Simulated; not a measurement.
# Hg: single points about a listed cell, part 2 of 2

Aim: see how energy, forces, stress and gap of Hg answer to further strains and shifts, swapped elements, distortions that keep the symmetry. Nothing is relaxed unless a step says so.

DFT PBEsol, scalar-relativistic, plane waves, PAW. The steps go on from the part before.

### Step 7. A change within the space group

What differs from the listed cell: strain xx, yy, zz, yz, xz, xy = -4.4, -4.4, -1.4, +0.0, +0.0, +0.0 %.

The input, input.yaml:

```yaml
crystal:
  lattice:
    - [-1.9777591481, 1.9777591481, 1.7762694396]
    - [1.9777591481, -1.9777591481, 1.7762694396]
    - [1.9777591481, 1.9777591481, -1.7762694396]
  atoms:
    - { symbol: Hg, position: [0.0, 0.0, 0.0] }
basis:
  ecutwfc: 420
kpoints:
  mp_grid: { grid: [16, 16, 16] }
hamiltonian:
  xc: pbesol
scf:
  occupations: { method: gaussian, width: 0.1 }
output:
  forces: true
  stress: true
  eigenvalues: true
```

Launch:

```
$ dft run input.yaml --threads 1 --pin off --max-ram 1331MiB --backend cpu --events-out ev --progress --plain --runs-dir out
```

Output, shortened:

```text
Warning: RAYON_NUM_THREADS=1 ignored (pool sized by the plan → 1); use --threads N
[...]
Pseudopotentials: kind: paw
Pseudopotential: Hg, paw, valence charge 20, recommended cutoff 420 eV (normal), Hg.paw
Functional definition: PBEsol
[...]
Crystal: 1 atoms, lattice volume = 27.792 Å³
Basis set: ecut = 420 eV, 537 PW (Γ), exchange–correlation on 48×48×48 points (8 copies of the dense FFT grid, shifted against one another)
Bands: 14, of which v1, the nominal top of the filled ones, is band 10 counted from 1 (9 counted from 0)
Symmetry: 16 space group operations
Space group: I4/mmm (ITA 139), of the structure as read, at distance tolerance 3.0e-5 Å
k-points: 349 of 4096
[...]
SCF iter   1: F=—  HF=-13667.957460 eV  |F-HF|=—  |Δ(HF+E_count)|=         —  Δρ=2.74e-3  dr2=2.03e-3  ethr=1.77e-3  ⟨swp⟩=5.2  Hψ=24877  notcnv=0
[...]
SCF iter   6: F=-13667.957090 eV  HF=-13667.957090 eV  |F-HF|=4.71e-10  |Δ(HF+E_count)|=   7.92e-9  Δρ=3.86e-6  dr2=4.67e-9  ethr=5.00e-10  ⟨swp⟩=4.1  Hψ=15824  notcnv=0
[...]
SCF converged after 6 iterations
Free energy (F): -13667.957090 eV
[...]
E sigma→0 (E₀):  -13667.956610 eV
Entropy (-TS):   -0.000959 eV (-0.959 meV/atom)
Fermi energy:    11.515383 eV
[...]
--- Forces (eV/Å), atoms counted from 1 ---
  atom   1  Hg    -0.00000000     0.00000000     0.00000000
[...]
--- Stress (GPa, compression-positive) ---
       -2.933540       0.000000       0.000000
        0.000000      -2.933540       0.000000
        0.000000       0.000000      -2.746912
  P = ⅓ Tr σ = -2.8713 GPa (-28.713 kbar)
--- Band table (eV; the first three rows and the last of 349) ---
  k-point 0: bands = ["-102.7768", "-51.1562", "-51.1562", "-51.1560", "3.8041", "4.9248", "5.1685", "5.1685", "5.5489", "5.8163", "24.3503", "24.3503", "26.4102", "26.4102"]
[...]
```

Wall time 6.5 s (1 thread of an Arm CPU, shared host); peak memory 0.38 GiB.

### Step 8. Substitution of an element, cell strained: Hg → Cd, first probe

Against the listed cell: Cd takes all sites of Hg, and lengths are scaled by 1.055 as a first guess of the size; strain xx, yy, zz, yz, xz, xy = +0.7, +0.7, -5.3, +0.0, +0.0, +0.0 %.

The input, input.yaml:

```yaml
crystal:
  lattice:
    - [-2.1983893877, 2.1983893877, 1.8002892789]
    - [2.1983893877, -2.1983893877, 1.8002892789]
    - [2.1983893877, 2.1983893877, -1.8002892789]
  atoms:
    - { symbol: Cd, position: [0.0, 0.0, 0.0] }
basis:
  ecutwfc: 420
kpoints:
  mp_grid: { grid: [6, 6, 6] }
hamiltonian:
  xc: pbesol
scf:
  occupations: { method: gaussian, width: 0.1 }
output:
  forces: true
  stress: true
  eigenvalues: true
```

Launch:

```
$ dft run input.yaml --threads 1 --pin off --max-ram 1331MiB --backend cpu --events-out ev --progress --plain --runs-dir out
```

Output, shortened:

```text
[...]
SCF converged after 6 iterations
Free energy (F): -8183.555880 eV
[...]
E sigma→0 (E₀):  -8183.553990 eV
Entropy (-TS):   -0.003779 eV (-3.779 meV/atom)
Fermi energy:    7.269823 eV
[...]
--- Forces (eV/Å), atoms counted from 1 ---
  atom   1  Cd    -0.00000000    -0.00000000    -0.00000000
[...]
--- Stress (GPa, compression-positive) ---
       -5.518411       0.000000       0.000000
        0.000000      -5.518411      -0.000000
       -0.000000       0.000000      -5.062090
  P = ⅓ Tr σ = -5.3663 GPa (-53.663 kbar)
--- Band table (eV; the first three rows and the last of 30) ---
  k-point 0: bands = ["-94.8644", "-55.9507", "-55.9507", "-55.9450", "-1.0274", "-0.8565", "-0.8565", "-0.8484", "-0.6631", "1.3473", "16.8809", "16.8809", "19.6479", "19.8910"]
[...]
```

Wall time 1.1 s (1 thread of an Arm CPU, shared host); peak memory 0.26 GiB.

### Step 9. One element swapped, cell strained: Hg → Cd

Edit input.yaml of step 8 so:

```diff
@@ -10,3 +10,3 @@
 kpoints:
-  mp_grid: { grid: [6, 6, 6] }
+  mp_grid: { grid: [16, 16, 16] }
 hamiltonian:
```

Launch:

```
$ dft run input.yaml --threads 1 --pin off --max-ram 1331MiB --backend cpu --events-out ev --progress --plain --runs-dir out
```

Output, shortened:

```text
Warning: RAYON_NUM_THREADS=1 ignored (pool sized by the plan → 1); use --threads N
[...]
[... 3 set-up lines as earlier in the session ...]
[...]
Crystal: 1 atoms, lattice volume = 34.803 Å³
Basis set: ecut = 420 eV, 647 PW (Γ), exchange–correlation on 50×50×50 points (8 copies of the dense FFT grid, shifted against one another)
Bands: 14, of which v1, the nominal top of the filled ones, is band 10 counted from 1 (9 counted from 0)
[... 2 set-up lines as earlier in the session ...]
k-points: 349 of 4096
[...]
SCF iter   1: F=—  HF=-8183.560291 eV  |F-HF|=—  |Δ(HF+E_count)|=         —  Δρ=3.19e-3  dr2=2.69e-3  ethr=1.77e-3  ⟨swp⟩=5.7  Hψ=24880  notcnv=0
[...]
SCF iter   6: F=-8183.559570 eV  HF=-8183.559570 eV  |F-HF|=3.31e-9  |Δ(HF+E_count)|=   2.46e-9  Δρ=3.50e-6  dr2=4.99e-9  ethr=4.40e-10  ⟨swp⟩=2.6  Hψ=16722  notcnv=0
[...]
SCF converged after 6 iterations
Free energy (F): -8183.559570 eV
[...]
E sigma→0 (E₀):  -8183.558565 eV
Entropy (-TS):   -0.002008 eV (-2.008 meV/atom)
Fermi energy:    7.273687 eV
[...]
--- Forces (eV/Å), atoms counted from 1 ---
  atom   1  Cd     0.00000000     0.00000000    -0.00000000
[...]
--- Stress (GPa, compression-positive) ---
       -5.296667       0.000000       0.000000
        0.000000      -5.296667      -0.000000
        0.000000       0.000000      -5.703933
  P = ⅓ Tr σ = -5.4324 GPa (-54.324 kbar)
--- Band table (eV; the first three rows and the last of 349) ---
  k-point 0: bands = ["-94.8655", "-55.9515", "-55.9515", "-55.9476", "-1.0280", "-0.8588", "-0.8588", "-0.8515", "-0.6637", "1.3460", "16.8802", "16.8802", "19.6453", "19.8905"]
[...]
```

Wall time 8.9 s (1 thread of an Arm CPU, shared host); peak memory 0.4 GiB.

### Step 10. A change within the space group

The change: strain xx, yy, zz, yz, xz, xy = +3.2, +3.2, +6.2, +0.0, +0.0, +0.0 %.

The input, input.yaml:

```yaml
crystal:
  lattice:
    - [-2.1353457254, 2.1353457254, 1.9134933638]
    - [2.1353457254, -2.1353457254, 1.9134933638]
    - [2.1353457254, 2.1353457254, -1.9134933638]
  atoms:
    - { symbol: Hg, position: [0.0, 0.0, 0.0] }
basis:
  ecutwfc: 420
kpoints:
  mp_grid: { grid: [16, 16, 16] }
hamiltonian:
  xc: pbesol
scf:
  occupations: { method: gaussian, width: 0.1 }
output:
  forces: true
  stress: true
  eigenvalues: true
```

Launch:

```
$ dft run input.yaml --threads 1 --pin off --max-ram 1331MiB --backend cpu --events-out ev --progress --plain --runs-dir out
```

Output, shortened:

```text
Warning: RAYON_NUM_THREADS=1 ignored (pool sized by the plan → 1); use --threads N
[...]
[... 3 set-up lines as earlier in the session ...]
[...]
Crystal: 1 atoms, lattice volume = 34.900 Å³
Basis set: ecut = 420 eV, 671 PW (Γ), exchange–correlation on 48×48×48 points (8 copies of the dense FFT grid, shifted against one another)
Bands: 14, of which v1, the nominal top of the filled ones, is band 10 counted from 1 (9 counted from 0)
[... 2 set-up lines as earlier in the session ...]
k-points: 349 of 4096
[...]
SCF iter   1: F=—  HF=-13667.818831 eV  |F-HF|=—  |Δ(HF+E_count)|=         —  Δρ=1.65e-3  dr2=6.76e-4  ethr=1.77e-3  ⟨swp⟩=5.7  Hψ=25388  notcnv=0
[...]
SCF iter   6: F=-13667.819036 eV  HF=-13667.819036 eV  |F-HF|=1.89e-10  |Δ(HF+E_count)|=   3.60e-9  Δρ=1.50e-6  dr2=1.17e-9  ethr=1.16e-10  ⟨swp⟩=2.1  Hψ=16824  notcnv=0
[...]
SCF converged after 6 iterations
Free energy (F): -13667.819036 eV
[...]
E sigma→0 (E₀):  -13667.818758 eV
Entropy (-TS):   -0.000556 eV (-0.556 meV/atom)
Fermi energy:    8.309091 eV
[...]
--- Forces (eV/Å), atoms counted from 1 ---
  atom   1  Hg    -0.00000000     0.00000000     0.00000000
[...]
--- Stress (GPa, compression-positive) ---
       -2.767093      -0.000000      -0.000000
       -0.000000      -2.767093       0.000000
       -0.000000       0.000000      -2.810266
  P = ⅓ Tr σ = -2.7815 GPa (-27.815 kbar)
--- Band table (eV; the first three rows and the last of 349) ---
  k-point 0: bands = ["-105.8065", "-54.1963", "-54.1963", "-54.1961", "1.8341", "2.0751", "2.2267", "2.2267", "2.4628", "2.6256", "19.2999", "19.2999", "20.6656", "21.7814"]
[...]
```

It took 8.1 s on 1 thread of an Arm CPU, shared host; peak memory 0.4 GiB.

### Step 11. All points side by side

This closing draws on all 2 parts.

```
step                                                case  energy (meV/atom)  pressure (GPa)  largest force (eV/Å)  gap on the mesh (eV)
   2                a distortion that keeps the symmetry               +0.0            -2.7                  0.00                  0.00
   3                     a change within the space group             -72.1*            -3.1                  0.00                  0.00
   4                a distortion that keeps the symmetry              -74.7            -3.1                  0.00                  0.00
   6  substitution of an element, cell strained: Hg → Cd                n/a            -5.8                  0.00                  0.00
   7                     a change within the space group             -141.1            -2.9                  0.00                  0.00
   9         one element swapped, cell strained: Hg → Cd                n/a            -5.4                  0.00                  0.00
  10                     a change within the space group               -3.2            -2.8                  0.00                  0.00
```

Energies are counted from step 2, with the smearing taken to zero; a star marks another k mesh, which can shift energies by itself, so starred rows don't rank against the others. Other atoms or functionals have another zero of energy (n/a). A gap of 0.00 means none on the mesh at this level.

The distorted cells of the listed formula and level show no gap on the mesh. Spin-orbit coupling is left out for Hg.
